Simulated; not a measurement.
**BFH₅NSi: single points with varied inputs**

Aim: run BFH₅NSi under a spread of inputs, and see what each costs and gives.

Method: the settings change from run to run; program: unnamed code, Gaussian basis.

## 1. The molecule

The structure was relaxed beforehand with PBE0-D4 in a triple-zeta def2 set.

SMILES `FBN[SiH3]`, 9 atoms, charge 0, spin multiplicity 1.

Atoms are counted from 1 here; the program's logs count them from 0.

Bond lengths: F1–B2 1.338 Å, B2–N3 1.400 Å, B2–H5 1.196 Å, N3–Si4 1.749 Å, N3–H6 1.008 Å, Si4–H7 1.483 Å, Si4–H8 1.483 Å, Si4–H9 1.485 Å. Angles: F1–B2–N3 118.2°, F1–B2–H5 118.6°, N3–B2–H5 123.2°, B2–N3–Si4 126.3°, B2–N3–H6 116.5°, Si4–N3–H6 117.2°, N3–Si4–H7 111.0°, N3–Si4–H8 111.0°, N3–Si4–H9 106.5°, H7–Si4–H8 109.0°, H7–Si4–H9 109.6°, H8–Si4–H9 109.6°.

Coordinates:

```csv
atom,x (Å),y (Å),z (Å)
F1,0.6263,-0.3182,-1.9831
B2,1.0158,0.5580,-1.0496
N3,0.3955,0.5084,0.2042
Si4,-0.8651,-0.6014,0.6927
H5,1.8745,1.3440,-1.3246
H6,0.7090,1.1800,0.8873
H7,-2.0708,-0.4443,-0.1568
H8,-0.3976,-2.0067,0.6128
H9,-1.1991,-0.2662,2.0999
```

## 2. HSE06/def2-TZVP

Set apart from the defaults: multiplicity 3, atoms shaken by 0.08 Å, the search for lower states set to light.

The input, in.yaml:

```yaml
crystal:
  periodic: [false, false, false]
  atoms:
    - {symbol: F, position_ang: [0.683080, -0.229488, -1.813469]}
    - {symbol: B, position_ang: [1.017722, 0.596965, -0.968178]}
    - {symbol: N, position_ang: [0.361085, 0.441819, 0.233817]}
    - {symbol: Si, position_ang: [-0.817848, -0.648250, 0.791544]}
    - {symbol: H, position_ang: [1.890122, 1.253658, -1.425942]}
    - {symbol: H, position_ang: [0.744068, 1.077297, 0.822047]}
    - {symbol: H, position_ang: [-2.229385, -0.494836, -0.180504]}
    - {symbol: H, position_ang: [-0.441313, -1.886936, 0.796120]}
    - {symbol: H, position_ang: [-1.071321, -0.293885, 2.155544]}
basis:
  gaussian: {orbitals: def2-TZVP}
magnetization: {spin_polarized: true, initial_magnetization: 2}
hamiltonian: {xc: {name: HSE06}}
scf: {lower_state_search: light}
output: {forces: true}
```

The run is started by

```
> dft run in.yaml --threads 2 --pin off --events-out ev --progress --plain --max-ram 4352MiB
```

The program printed:

```text
Functional definition: HSE06
  name "HSE06"
  cite "Heyd, Scuseria & Ernzerhof, J. Chem. Phys. 118, 8207 (2003) doi:10.1063/1.1564060"
  cite "Krukau, Vydrov, Izmaylov & Scuseria, J. Chem. Phys. 125, 224106 (2006) doi:10.1063/1.2404663"
  cite "Heyd & Scuseria, J. Chem. Phys. 120, 7274 (2004) doi:10.1063/1.1668634"
  cite "Ernzerhof & Perdew, J. Chem. Phys. 109, 3313 (1998) doi:10.1063/1.476928"
  cite "Perdew, Burke & Ernzerhof, Phys. Rev. Lett. 77, 3865 (1996) doi:10.1103/PhysRevLett.77.3865"
  parent pbe
  parameter a = 0.25
  parameter omega = 0.11/bohr
  # The whole range is PBE's own exchange, as in plane waves. The composition of these papers is wPBEh.
  exchange = pbe_x - a*pbe_x_sr(omega) + a*exact_x_sr(omega)
  correlation = pbe_c
968 factors; their error is unknown
79 factors; integrals over basis functions are off by at most 7.1e-7 eV
mean field evaluation 1: about -12816.3507 eV, gradient 5.2e1 eV
mean field evaluation 2: about -12711.1417 eV, gradient 1.3e2 eV
mean field evaluation 4: about -12821.4648 eV, gradient 3.0e1 eV
mean field evaluation 8: about -12830.2848 eV, gradient 1.0e0 eV
mean field evaluation 16: about -12830.3524 eV, gradient 1.8e-1 eV
mean field evaluation 32: about -12830.3532 eV, gradient 3.5e-5 eV
mean field -12830.35315123 eV, -471.5067815820 hartree, gradient 1.3e-5 eV, S^2 2.008691; 6 other end points of the search recorded, 0 dependent functions left out
the calculation of the forces begins
reference -12830.35320321 eV, -471.5067834920 hartree; 21, 19 occupied and 139, 141 virtual orbitals, 968 factors
Total energy: -12830.35320321 eV, -471.5067834920 hartree
Atom 0 at     0.683080    -0.229488    -1.813469 Å, force    -1.967271    -4.949021    -5.117981 eV/Å
Atom 1 at     1.017722     0.596965    -0.968178 Å, force     1.986906     2.871508     0.243488 eV/Å
Atom 2 at     0.361085     0.441819     0.233817 Å, force    -1.179029    -0.897632    -0.370433 eV/Å
Atom 3 at    -0.817848    -0.648250     0.791544 Å, force     0.257207     3.387265     3.090126 eV/Å
Atom 4 at     1.890122     1.253658    -1.425942 Å, force     0.442786     0.947709     1.117884 eV/Å
Atom 5 at     0.744068     1.077297     0.822047 Å, force     0.585943     2.494825     3.055891 eV/Å
Atom 6 at    -2.229385    -0.494836    -0.180504 Å, force    -1.526644     0.780226    -2.209128 eV/Å
Atom 7 at    -0.441313    -1.886936     0.796120 Å, force     1.509994    -5.152823    -0.850594 eV/Å
Atom 8 at    -1.071321    -0.293885     2.155544 Å, force    -0.109892     0.517943     1.040747 eV/Å
Dipole moment:     0.027415     0.187271     0.136437 e Å
```

Run time: 7.5 s. Hardware: 2 threads of Intel Xeon 6975P-C, shared host; peak memory 0.47 GiB.

Largest force 7.386 eV/Å, dipole 1.12 D, ⟨S²⟩ 2.009.

## 3. PBEsol/STO-3G

Options: D3(BJ) dispersion.

The input, in.yaml:

```yaml
crystal:
  periodic: [false, false, false]
  atoms:
    - {symbol: F, position_ang: [0.626280, -0.318194, -1.983060]}
    - {symbol: B, position_ang: [1.015777, 0.557965, -1.049598]}
    - {symbol: N, position_ang: [0.395478, 0.508376, 0.204166]}
    - {symbol: Si, position_ang: [-0.865100, -0.601363, 0.692722]}
    - {symbol: H, position_ang: [1.874525, 1.344014, -1.324616]}
    - {symbol: H, position_ang: [0.709023, 1.180002, 0.887330]}
    - {symbol: H, position_ang: [-2.070825, -0.444313, -0.156751]}
    - {symbol: H, position_ang: [-0.397576, -2.006732, 0.612802]}
    - {symbol: H, position_ang: [-1.199083, -0.266156, 2.099903]}
basis:
  gaussian: {orbitals: STO-3G}
hamiltonian: {xc: {name: PBEsol}, dispersion: d3bj}
```

The command is unchanged.

The program printed:

```text
Functional definition: PBEsol
  name "PBEsol"
  cite "Perdew et al., Phys. Rev. Lett. 100, 136406 (2008) doi:10.1103/PhysRevLett.100.136406"
  cite "Perdew, Burke & Ernzerhof, Phys. Rev. Lett. 77, 3865 (1996) doi:10.1103/PhysRevLett.77.3865"
  parent pbesol
  exchange = pbesol_x
  correlation = pbesol_c
373 factors; integrals over basis functions are off by at most 3.2e-5 eV
mean field evaluation 1: about -12642.3247 eV, gradient 2.4e1 eV
mean field evaluation 2: about -12640.0874 eV, gradient 3.8e1 eV
mean field evaluation 4: about -12644.0275 eV, gradient 1.6e0 eV
mean field evaluation 8: about -12643.9550 eV, gradient 2.3e-2 eV
mean field -12643.95501960 eV, -464.6567765899 hartree, gradient 5.5e-5 eV, S^2 0.000000; 0 other end points of the search recorded, 0 dependent functions left out
reference -12643.95503963 eV, -464.6567773259 hartree; 20, 20 occupied and 9, 9 virtual orbitals, 373 factors
Total energy: -12644.01467663 eV, -464.6589689451 hartree
```

It took 0.3 s on 2 threads of Intel Xeon 6975P-C, shared host.

## 4. SVWN5/6-31G*

This run has atoms shaken by 0.03 Å, density fitting with def2-universal-jkfit, finite nuclei, high accuracy.

The input, in.yaml:

```yaml
crystal:
  periodic: [false, false, false]
  atoms:
    - {symbol: F, position_ang: [0.665321, -0.308490, -1.905842]}
    - {symbol: B, position_ang: [1.008344, 0.536829, -1.038224]}
    - {symbol: N, position_ang: [0.393985, 0.489709, 0.186524]}
    - {symbol: Si, position_ang: [-0.819341, -0.636258, 0.733718]}
    - {symbol: H, position_ang: [1.916162, 1.349979, -1.320675]}
    - {symbol: H, position_ang: [0.726918, 1.224328, 0.855600]}
    - {symbol: H, position_ang: [-2.045159, -0.461680, -0.089757]}
    - {symbol: H, position_ang: [-0.424926, -1.984907, 0.634015]}
    - {symbol: H, position_ang: [-1.192152, -0.231580, 2.145804]}
basis:
  gaussian: {orbitals: "6-31G*", fitting: {mean_field: def2-universal-jkfit}, nuclear_model: gaussian}
hamiltonian: {xc: {name: SVWN5}}
accuracy: high
output: {forces: true}
```

The command is unchanged.

The program printed:

```text
Functional definition: SVWN5
  name "SVWN5"
  cite "Dirac, Proc. Camb. Phil. Soc. 26, 376 (1930) doi:10.1017/S0305004100016108"
  cite "Slater, Phys. Rev. 81, 385 (1951) doi:10.1103/PhysRev.81.385"
  cite "Vosko, Wilk & Nusair, Can. J. Phys. 58, 1200 (1980) doi:10.1139/p80-159"
  exchange = slater_x
  correlation = vwn5_c
447 factors; integrals over basis functions are off by at most 8.1e-2 eV
mean field evaluation 1: about -12767.0981 eV, gradient 6.2e1 eV
mean field evaluation 2: about -12745.6661 eV, gradient 1.1e2 eV
mean field evaluation 4: about -12774.5069 eV, gradient 9.8e0 eV
mean field evaluation 8: about -12774.6508 eV, gradient 6.8e-2 eV
mean field evaluation 16: about -12774.6508 eV, gradient 5.6e-7 eV
mean field -12774.65083796 eV, -469.4597593256 hartree, gradient 6.3e-8 eV, S^2 0.000000; 0 other end points of the search recorded, 0 dependent functions left out
the calculation of the forces begins
reference -12774.65084131 eV, -469.4597594489 hartree; 20, 20 occupied and 54, 54 virtual orbitals, 447 factors
Total energy: -12774.65084131 eV, -469.4597594489 hartree
Atom 0 at     0.665321    -0.308490    -1.905842 Å, force    -1.038566    -2.707904    -2.995819 eV/Å
Atom 1 at     1.008344     0.536829    -1.038224 Å, force     2.156611     2.732570     1.083904 eV/Å
Atom 2 at     0.393985     0.489709     0.186524 Å, force     0.169495     1.166613     2.219487 eV/Å
Atom 3 at    -0.819341    -0.636258     0.733718 Å, force    -0.878144     1.971154     0.240457 eV/Å
Atom 4 at     1.916162     1.349979    -1.320675 Å, force    -0.603504    -0.383322     0.258934 eV/Å
Atom 5 at     0.726918     1.224328     0.855600 Å, force    -0.398302    -0.752659    -0.476022 eV/Å
Atom 6 at    -2.045159    -0.461680    -0.089757 Å, force    -0.243923    -0.057494    -0.135134 eV/Å
Atom 7 at    -0.424926    -1.984907     0.634015 Å, force     0.643432    -1.789969    -0.012396 eV/Å
Atom 8 at    -1.192152    -0.231580     2.145804 Å, force     0.192901    -0.178989    -0.183410 eV/Å
Dipole moment:    -0.003339     0.092156     0.334059 e Å
```

Wall time 0.7 s (2 threads of Intel Xeon 6975P-C, shared host).

Largest force 4.170 eV/Å, dipole 1.66 D.

## 5. B3LYP/6-31G*

Options: atoms shaken by 0.08 Å, the search for lower states set to full.

The input, in.yaml:

```yaml
crystal:
  periodic: [false, false, false]
  atoms:
    - {symbol: F, position_ang: [0.596255, -0.262404, -2.096468]}
    - {symbol: B, position_ang: [0.987930, 0.599381, -0.968831]}
    - {symbol: N, position_ang: [0.154604, 0.519965, 0.218595]}
    - {symbol: Si, position_ang: [-0.770861, -0.525598, 0.698227]}
    - {symbol: H, position_ang: [2.050252, 1.350050, -1.369921]}
    - {symbol: H, position_ang: [0.683437, 1.132739, 0.908714]}
    - {symbol: H, position_ang: [-2.058026, -0.585331, -0.124950]}
    - {symbol: H, position_ang: [-0.424828, -1.974026, 0.516481]}
    - {symbol: H, position_ang: [-1.359823, -0.313046, 2.194544]}
basis:
  gaussian: {orbitals: "6-31G*"}
hamiltonian: {xc: {name: B3LYP}}
scf: {lower_state_search: full}
```

Same command.

The program printed:

```text
Functional definition: B3LYP
  name "B3LYP"
  cite "Stephens, Devlin, Chabalowski & Frisch, J. Phys. Chem. 98, 11623 (1994) doi:10.1021/j100096a001"
  cite "Becke, Phys. Rev. A 38, 3098 (1988) doi:10.1103/PhysRevA.38.3098"
  cite "Lee, Yang & Parr, Phys. Rev. B 37, 785 (1988) doi:10.1103/PhysRevB.37.785"
  cite "Vosko, Wilk & Nusair, Can. J. Phys. 58, 1200 (1980) doi:10.1139/p80-159"
  parameter a0 = 0.2
  parameter ax = 0.72
  parameter ac = 0.81
  exchange = (1 - a0 - ax)*slater_x + ax*b88_x + a0*exact_x
  correlation = (1 - ac)*vwn_rpa_c + ac*lyp_c
729 factors; integrals over basis functions are off by at most 8.3e-4 eV
mean field evaluation 1: about -12835.9176 eV, gradient 6.0e1 eV
mean field evaluation 2: about -12836.0604 eV, gradient 6.0e1 eV
mean field evaluation 4: about -12842.4750 eV, gradient 7.1e0 eV
mean field evaluation 8: about -12842.6174 eV, gradient 1.3e0 eV
mean field evaluation 16: about -12842.6200 eV, gradient 3.6e-5 eV
mean field -12842.62003506 eV, -471.9575812480 hartree, gradient 3.7e-5 eV, S^2 0.000000; 0 other end points of the search recorded, 0 dependent functions left out
reference -12842.62025998 eV, -471.9575895137 hartree; 20, 20 occupied and 54, 54 virtual orbitals, 729 factors
Total energy: -12842.62025998 eV, -471.9575895137 hartree
```

It took 0.7 s on 2 threads of Intel Xeon 6975P-C, shared host.

## 6. revPBE0/STO-3G

This run has multiplicity 3, relativity set to none.

The input, in.yaml:

```yaml
crystal:
  periodic: [false, false, false]
  atoms:
    - {symbol: F, position_ang: [0.626280, -0.318194, -1.983060]}
    - {symbol: B, position_ang: [1.015777, 0.557965, -1.049598]}
    - {symbol: N, position_ang: [0.395478, 0.508376, 0.204166]}
    - {symbol: Si, position_ang: [-0.865100, -0.601363, 0.692722]}
    - {symbol: H, position_ang: [1.874525, 1.344014, -1.324616]}
    - {symbol: H, position_ang: [0.709023, 1.180002, 0.887330]}
    - {symbol: H, position_ang: [-2.070825, -0.444313, -0.156751]}
    - {symbol: H, position_ang: [-0.397576, -2.006732, 0.612802]}
    - {symbol: H, position_ang: [-1.199083, -0.266156, 2.099903]}
basis:
  gaussian: {orbitals: STO-3G}
magnetization: {spin_polarized: true, initial_magnetization: 2}
hamiltonian: {xc: {name: revPBE0}, pseudopotentials: {relativity: none}}
output: {forces: true}
```

The command is unchanged.

The program printed:

```text
Functional definition: revPBE0
  name "revPBE0"
  cite "Zhang & Yang, Phys. Rev. Lett. 80, 890 (1998) doi:10.1103/PhysRevLett.80.890"
  cite "Adamo & Barone, J. Chem. Phys. 110, 6158 (1999) doi:10.1063/1.478522"
  cite "Perdew, Burke & Ernzerhof, Phys. Rev. Lett. 77, 3865 (1996) doi:10.1103/PhysRevLett.77.3865"
  parameter a = 0.25
  parameter kappa = 1.245
  parameter beta = 0.06672455060314922
  exchange = (1 - a)*pbe_x(kappa = kappa, mu = beta*pi^2/3) + a*exact_x
  correlation = pbe_c(beta = beta)
373 factors; integrals over basis functions are off by at most 3.2e-5 eV
mean field evaluation 1: about -12674.9634 eV, gradient 1.2e1 eV
mean field evaluation 2: about -12675.5891 eV, gradient 9.9e0 eV
mean field evaluation 4: about -12676.4046 eV, gradient 6.9e-1 eV
mean field evaluation 8: about -12676.3958 eV, gradient 2.2e-2 eV
mean field evaluation 16: about -12676.3958 eV, gradient 4.3e-4 eV
mean field evaluation 32: about -12676.3958 eV, gradient 7.2e-7 eV
mean field -12676.39576052 eV, -465.8489518295 hartree, gradient 4.9e-8 eV, S^2 2.004981; 2 other end points of the search recorded, 0 dependent functions left out
the calculation of the forces begins
reference -12676.39577969 eV, -465.8489525339 hartree; 21, 19 occupied and 8, 10 virtual orbitals, 373 factors
Total energy: -12676.39577969 eV, -465.8489525339 hartree
Atom 0 at     0.626280    -0.318194    -1.983060 Å, force    -1.622405    -2.915615    -2.390303 eV/Å
Atom 1 at     1.015777     0.557965    -1.049598 Å, force     5.799523     3.993116    -4.530045 eV/Å
Atom 2 at     0.395478     0.508376     0.204166 Å, force    -3.222776    -1.399080     4.205204 eV/Å
Atom 3 at    -0.865100    -0.601363     0.692722 Å, force    -1.739337    -1.221292     1.286726 eV/Å
Atom 4 at     1.874525     1.344014    -1.324616 Å, force    -0.768000    -0.516624     0.616216 eV/Å
Atom 5 at     0.709023     1.180002     0.887330 Å, force     0.680812     1.466024     1.500390 eV/Å
Atom 6 at    -2.070825    -0.444313    -0.156751 Å, force     0.757754     0.006332     0.309359 eV/Å
Atom 7 at    -0.397576    -2.006732     0.612802 Å, force    -0.098390     0.808231    -0.086459 eV/Å
Atom 8 at    -1.199083    -0.266156     2.099903 Å, force     0.212820    -0.221091    -0.911087 eV/Å
Dipole moment:    -0.541378    -0.210093     0.753897 e Å
```

It took 1.2 s on 2 threads of Intel Xeon 6975P-C, shared host.

Largest force 8.373 eV/Å, dipole 4.57 D, ⟨S²⟩ 2.005.

(Continued in part 2 of 2.)
